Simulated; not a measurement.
**C3H5Al: one molecule under many settings**

How do the results and run time of C3H5Al respond when the settings are drawn wide?

The runs use an electronic-structure code, Gaussian basis; the settings change from run to run.

## 1. The geometry

The geometry comes from an earlier relaxation with PBE0-D4 in a triple-zeta def2 set; it is a stationary point, not always the lowest conformer.

SMILES `[CH3][Al]1[CH]=[CH]1`, 9 atoms, charge 0, spin multiplicity 1.

Atoms are counted from 1 here; the program's logs count them from 0.

Bond lengths: C1–Al2 1.939 Å, C1–H5 1.092 Å, C1–H6 1.094 Å, C1–H7 1.092 Å, Al2–C3 1.855 Å, Al2–C4 1.855 Å, C3–C4 1.369 Å, C3–H8 1.089 Å, C4–H9 1.089 Å. Angles: Al2–C1–H5 111.3°, Al2–C1–H6 110.0°, Al2–C1–H7 111.4°, H5–C1–H6 107.7°, H5–C1–H7 108.6°, H6–C1–H7 107.7°, C1–Al2–C3 158.3°, C1–Al2–C4 158.4°, C3–Al2–C4 43.3°, Al2–C3–C4 68.3°, Al2–C3–H8 164.5°, C4–C3–H8 127.1°, Al2–C4–C3 68.3°, Al2–C4–H9 164.5°, C3–C4–H9 127.1°.

## 2. LC-wPBE/cc-pVTZ-DK

Set apart from the defaults: charge -1, multiplicity 2, density fitting with def2-universal-jkfit, finite nuclei.

File in.yaml:

```yaml
crystal:
  periodic: [false, false, false]
  atoms:
    - {symbol: C, position_ang: [-0.608103, 1.421072, -1.105319]}
    - {symbol: Al, position_ang: [0.030724, -0.029569, 0.011079]}
    - {symbol: C, position_ang: [0.301144, -1.772517, 0.584518]}
    - {symbol: C, position_ang: [0.870338, -0.866046, 1.437645]}
    - {symbol: H, position_ang: [-0.669835, 1.118827, -2.152972]}
    - {symbol: H, position_ang: [-1.609751, 1.724997, -0.787988]}
    - {symbol: H, position_ang: [0.042406, 2.295302, -1.033407]}
    - {symbol: H, position_ang: [0.307780, -2.857758, 0.678347]}
    - {symbol: H, position_ang: [1.423898, -1.080409, 2.350996]}
basis:
  gaussian: {orbitals: cc-pVTZ-DK, fitting: {mean_field: def2-universal-jkfit}, nuclear_model: gaussian}
total_charge: -1
magnetization: {spin_polarized: true, initial_magnetization: 1}
hamiltonian: {xc: {name: LC-wPBE}}
```

Command:

```bash
$ dft run in.yaml --threads 2 --pin off --events-out ev --progress --plain --max-ram 4352MiB
```

The program printed:

```text
Functional definition: LC-wPBE
  name "LC-wPBE"
  cite "Vydrov & Scuseria, J. Chem. Phys. 125, 234109 (2006) doi:10.1063/1.2409292"
  cite "Heyd & Scuseria, J. Chem. Phys. 120, 7274 (2004) doi:10.1063/1.1668634"
  cite "Ernzerhof & Perdew, J. Chem. Phys. 109, 3313 (1998) doi:10.1063/1.476928"
  cite "Perdew, Burke & Ernzerhof, Phys. Rev. Lett. 77, 3865 (1996) doi:10.1103/PhysRevLett.77.3865"
  parent pbe
  parameter omega = 0.4/bohr
  exchange = pbe_x_sr(omega) + exact_x_lr(omega)
  correlation = pbe_c
443 factors; integrals over basis functions are off by at most 9.6e-1 eV
443 factors; integrals over basis functions are off by at most 2.7e-4 eV
mean field evaluation 1: about -9789.8873 eV, gradient 3.1e1 eV
mean field evaluation 2: about -9789.5086 eV, gradient 3.3e1 eV
mean field evaluation 4: about -9795.3113 eV, gradient 1.6e0 eV
mean field evaluation 8: about -9795.3334 eV, gradient 1.1e-1 eV
mean field evaluation 16: about -9795.3340 eV, gradient 2.8e-3 eV
mean field evaluation 32: about -9796.1015 eV, gradient 6.0e-5 eV
mean field -9796.10147874 eV, -360.0000893075 hartree, gradient 2.3e-5 eV, S^2 0.752506; 6 other end points of the search recorded, 0 dependent functions left out
reference -9796.10147875 eV, -360.0000893079 hartree; 19, 18 occupied and 175, 176 virtual orbitals, 443 factors
Total energy: -9796.10147875 eV, -360.0000893079 hartree
Relativity: scalar
```

Run time: 14 s. Hardware: 2 threads of Arm Neoverse V1, shared host.

⟨S²⟩ 0.753.

## 3. r2SCANh/aug-cc-pVDZ

Set apart from the defaults: density fitting with def2-universal-jkfit, a grid of angular degree 23.

Changes to in.yaml since step 2:

```diff
@@ -13,5 +13,4 @@
 basis:
-  gaussian: {orbitals: cc-pVTZ-DK, fitting: {mean_field: def2-universal-jkfit}, nuclear_model: gaussian}
-total_charge: -1
-magnetization: {spin_polarized: true, initial_magnetization: 1}
-hamiltonian: {xc: {name: LC-wPBE}}
+  gaussian: {orbitals: aug-cc-pVDZ, fitting: {mean_field: def2-universal-jkfit}, final_grid: {core_spheres: 8, valence_spheres: 7, degree: 23}}
+hamiltonian: {xc: {name: r2SCANh}}
+output: {forces: true}
```

Launched as before.

The program printed, shortened:

```text
Functional definition: r2SCANh
  name "r2SCANh"
  cite "Bursch, Neugebauer, Ehlert & Grimme, J. Chem. Phys. 156, 134105 (2022) doi:10.1063/5.0086040"
  cite "Furness, Kaplan, Ning, Perdew & Sun, J. Phys. Chem. Lett. 11, 8208 (2020) doi:10.1021/acs.jpclett.0c02405"
  cite "Furness, Kaplan, Ning, Perdew & Sun, J. Phys. Chem. Lett. 11, 9248 (2020) doi:10.1021/acs.jpclett.0c03077"
  parent r2scan
[...]
443 factors; integrals over basis functions are off by at most 2.5e-1 eV
[...]
mean field -9784.73494600 eV, -359.5823769338 hartree, gradient 2.8e-5 eV, S^2 0.000000; 0 other end points of the search recorded, 0 dependent functions left out
[...]
reference -9784.73498001 eV, -359.5823781839 hartree; 18, 18 occupied and 123, 123 virtual orbitals, 443 factors
Total energy: -9784.73498001 eV, -359.5823781839 hartree
Atom 0 at    -0.608103     1.421072    -1.105319 Å, force     0.060352    -0.095549     0.063450 eV/Å
Atom 1 at     0.030724    -0.029569     0.011079 Å, force    -0.129159     0.302852    -0.235268 eV/Å
Atom 2 at     0.301144    -1.772517     0.584518 Å, force    -0.159774    -0.295387    -0.233066 eV/Å
Atom 3 at     0.870338    -0.866046     1.437645 Å, force     0.179371     0.244145     0.274446 eV/Å
Atom 4 at    -0.669835     1.118827    -2.152972 Å, force    -0.021442    -0.037821    -0.173039 eV/Å
Atom 5 at    -1.609751     1.724997    -0.787988 Å, force    -0.165697     0.059401     0.042157 eV/Å
Atom 6 at     0.042406     2.295302    -1.033407 Å, force     0.093866     0.151405     0.006971 eV/Å
Atom 7 at     0.307780    -2.857758     0.678347 Å, force     0.010547    -0.261478     0.035804 eV/Å
Atom 8 at     1.423898    -1.080409     2.350996 Å, force     0.131936    -0.067567     0.218546 eV/Å
Dipole moment:    -0.114091     0.262031    -0.202450 e Å
```

Wall time 2.2 s (2 threads of Arm Neoverse V1, shared host).

Largest force 0.409 eV/Å, dipole 1.68 D.

## 4. CAM-B3LYP/aug-pcseg-2

Set apart from the defaults: D3(BJ) dispersion.

Changes to in.yaml since step 3:

```diff
@@ -13,4 +13,4 @@
 basis:
-  gaussian: {orbitals: aug-cc-pVDZ, fitting: {mean_field: def2-universal-jkfit}, final_grid: {core_spheres: 8, valence_spheres: 7, degree: 23}}
-hamiltonian: {xc: {name: r2SCANh}}
+  gaussian: {orbitals: aug-pcseg-2}
+hamiltonian: {xc: {name: CAM-B3LYP}, dispersion: d3bj}
 output: {forces: true}
```

Same command.

The program printed, shortened:

```text
Functional definition: CAM-B3LYP
  name "CAM-B3LYP"
  cite "Yanai, Tew & Handy, Chem. Phys. Lett. 393, 51 (2004) doi:10.1016/j.cplett.2004.06.011"
  cite "Iikura, Tsuneda, Yanai & Hirao, J. Chem. Phys. 115, 3540 (2001) doi:10.1063/1.1383587"
  cite "Becke, Phys. Rev. A 38, 3098 (1988) doi:10.1103/PhysRevA.38.3098"
  cite "Lee, Yang & Parr, Phys. Rev. B 37, 785 (1988) doi:10.1103/PhysRevB.37.785"
  cite "Vosko, Wilk & Nusair, Can. J. Phys. 58, 1200 (1980) doi:10.1139/p80-159"
[...]
  # Exact exchange under (alpha + beta erf(omega r))/r, Becke's under what is left of 1/r.
[...]
1241 factors; their error is unknown
626 factors; integrals over basis functions are off by at most 2.3e-5 eV
[...]
mean field -9787.27686388 eV, -359.6757906932 hartree, gradient 1.2e-5 eV, S^2 0.000000; 0 other end points of the search recorded, 0 dependent functions left out
[...]
Total energy: -9787.40088238 eV, -359.6803482890 hartree
Atom 0 at    -0.608103     1.421072    -1.105319 Å, force     0.001017    -0.012258     0.012021 eV/Å
Atom 1 at     0.030724    -0.029569     0.011079 Å, force     0.058622    -0.137116     0.106626 eV/Å
Atom 2 at     0.301144    -1.772517     0.584518 Å, force     0.054563     0.138041     0.078369 eV/Å
Atom 3 at     0.870338    -0.866046     1.437645 Å, force    -0.080277    -0.077770    -0.125106 eV/Å
Atom 4 at    -0.669835     1.118827    -2.152972 Å, force     0.003846     0.039434     0.098607 eV/Å
Atom 5 at    -1.609751     1.724997    -0.787988 Å, force     0.095105    -0.020948    -0.038619 eV/Å
Atom 6 at     0.042406     2.295302    -1.033407 Å, force    -0.068165    -0.080174    -0.014839 eV/Å
Atom 7 at     0.307780    -2.857758     0.678347 Å, force     0.013038     0.147457     0.009144 eV/Å
Atom 8 at     1.423898    -1.080409     2.350996 Å, force    -0.077750     0.003333    -0.126203 eV/Å
Dipole moment:    -0.119468     0.276815    -0.214476 e Å
```

Wall time 13 s (2 threads of Arm Neoverse V1, shared host); peak memory 1.2 GiB.

Largest force 0.183 eV/Å, dipole 1.78 D.

## 5. BCCD(T)/def2-SVP

Set apart from the defaults: charge +1, multiplicity 2, restricted open-shell orbitals, a point charge of 2.00 e beside it.

Changes to in.yaml since step 4:

```diff
@@ -13,4 +13,6 @@
 basis:
-  gaussian: {orbitals: aug-pcseg-2}
-hamiltonian: {xc: {name: CAM-B3LYP}, dispersion: d3bj}
-output: {forces: true}
+  gaussian: {orbitals: def2-SVP, point_charges: [{charge: 2.00, position_ang: [5.178, 0.248, 0.549]}]}
+total_charge: 1
+magnetization: {spin_polarized: false, initial_magnetization: 1}
+hamiltonian: {xc: {name: HF}}
+correlation: {method: bccd_t}
```

Same command.

The program printed, shortened:

```text
Functional definition: HF
  name "HF"
  cite "Fock, Z. Phys. 61, 126 (1930) doi:10.1007/BF01340294"
  parent pbe
[...]
861 factors; integrals over basis functions are off by at most 1.2e-3 eV
[...]
mean field -9733.88056541 eV, -357.7135129175 hartree, gradient 1.2e-6 eV, S^2 0.750000; 10 other end points of the search recorded, 0 dependent functions left out
[...]
determinant -9733.88056541 eV, -357.7135129175 hartree, with singles and doubles -9747.08332535 eV, -358.1987053962 hartree
determinant -9732.98818766 eV, -357.6807186403 hartree, with singles and doubles -9745.34460418 eV, -358.1348085716 hartree
determinant -9732.00026564 eV, -357.6444131757 hartree, with singles and doubles -9745.26686150 eV, -358.1319515810 hartree
8 core orbitals not correlated: weight in the atoms' cores, before any rotation towards them, 1.000 or more for the frozen orbitals, at most 0.000 for the correlated occupied ones
reference -9733.88056541 eV, -357.7135129175 hartree; 10, 9 occupied and 67, 68 virtual orbitals, 861 factors
second order -12.03878885 eV of doubles, -0.07071699 eV of singles
cycle   1  -13.18193554 eV  change    2.1e-2 eV  update   2.1e-2
[...]
cycle  13  -13.19246567 eV  change    4.3e-6 eV  update   2.2e-5
perturbative correction -0.55850378 eV, -0.0205246353 hartree
Total energy: -9747.63153485 eV, -358.2188517238 hartree
```

Wall time 22 s (2 threads of Arm Neoverse V1, shared host); peak memory 0.65 GiB.

## 6. B2GP-PLYP/cc-pVDZ

Changes to in.yaml since step 5:

```diff
@@ -13,6 +13,4 @@
 basis:
-  gaussian: {orbitals: def2-SVP, point_charges: [{charge: 2.00, position_ang: [5.178, 0.248, 0.549]}]}
-total_charge: 1
-magnetization: {spin_polarized: false, initial_magnetization: 1}
-hamiltonian: {xc: {name: HF}}
-correlation: {method: bccd_t}
+  gaussian: {orbitals: cc-pVDZ}
+hamiltonian: {xc: {name: B2GP-PLYP}}
+output: {forces: true}
```

The command is unchanged.

The program printed, shortened:

```text
Functional definition: B2GP-PLYP
  name "B2GP-PLYP"
  cite "Karton, Tarnopolsky, Lamère, Schatz & Martin, J. Phys. Chem. A 112, 12868 (2008) doi:10.1021/jp801805p"
  cite "Becke, Phys. Rev. A 38, 3098 (1988) doi:10.1103/PhysRevA.38.3098"
  cite "Lee, Yang & Parr, Phys. Rev. B 37, 785 (1988) doi:10.1103/PhysRevB.37.785"
[...]
792 factors; integrals over basis functions are off by at most 1.4e-3 eV
[...]
mean field -9773.14605628 eV, -359.1564930918 hartree, gradient 1.6e-6 eV, S^2 0.000000; 0 other end points of the search recorded, 0 dependent functions left out
8 core orbitals not correlated: weight in the atoms' cores, before any rotation towards them, 1.000 or more for the frozen orbitals, at most 0.000 for the correlated occupied ones
reference -9773.14617118 eV, -359.1564973146 hartree; 10, 10 occupied and 67, 67 virtual orbitals, 792 factors
second order -14.74426901 eV of doubles, -0.00000000 eV of singles
[...]
Total energy: -9778.45410803 eV, -359.3515603957 hartree
Atom 0 at    -0.608103     1.421072    -1.105319 Å, force     0.022849    -0.003403    -0.009803 eV/Å
Atom 1 at     0.030724    -0.029569     0.011079 Å, force    -0.156996     0.373835    -0.291665 eV/Å
Atom 2 at     0.301144    -1.772517     0.584518 Å, force    -0.239349    -0.569209    -0.337388 eV/Å
Atom 3 at     0.870338    -0.866046     1.437645 Å, force     0.332290     0.340302     0.518080 eV/Å
Atom 4 at    -0.669835     1.118827    -2.152972 Å, force    -0.020282    -0.076315    -0.248373 eV/Å
Atom 5 at    -1.609751     1.724997    -0.787988 Å, force    -0.240803     0.067529     0.081406 eV/Å
Atom 6 at     0.042406     2.295302    -1.033407 Å, force     0.153208     0.209419     0.023597 eV/Å
Atom 7 at     0.307780    -2.857758     0.678347 Å, force     0.007165    -0.278597     0.030760 eV/Å
Atom 8 at     1.423898    -1.080409     2.350996 Å, force     0.141917    -0.063561     0.233386 eV/Å
Dipole moment:    -0.108263     0.248289    -0.191758 e Å
```

It took 4 s on 2 threads of Arm Neoverse V1, shared host.

Largest force 0.704 eV/Å, dipole 1.59 D.

[end of part 1 of 2]
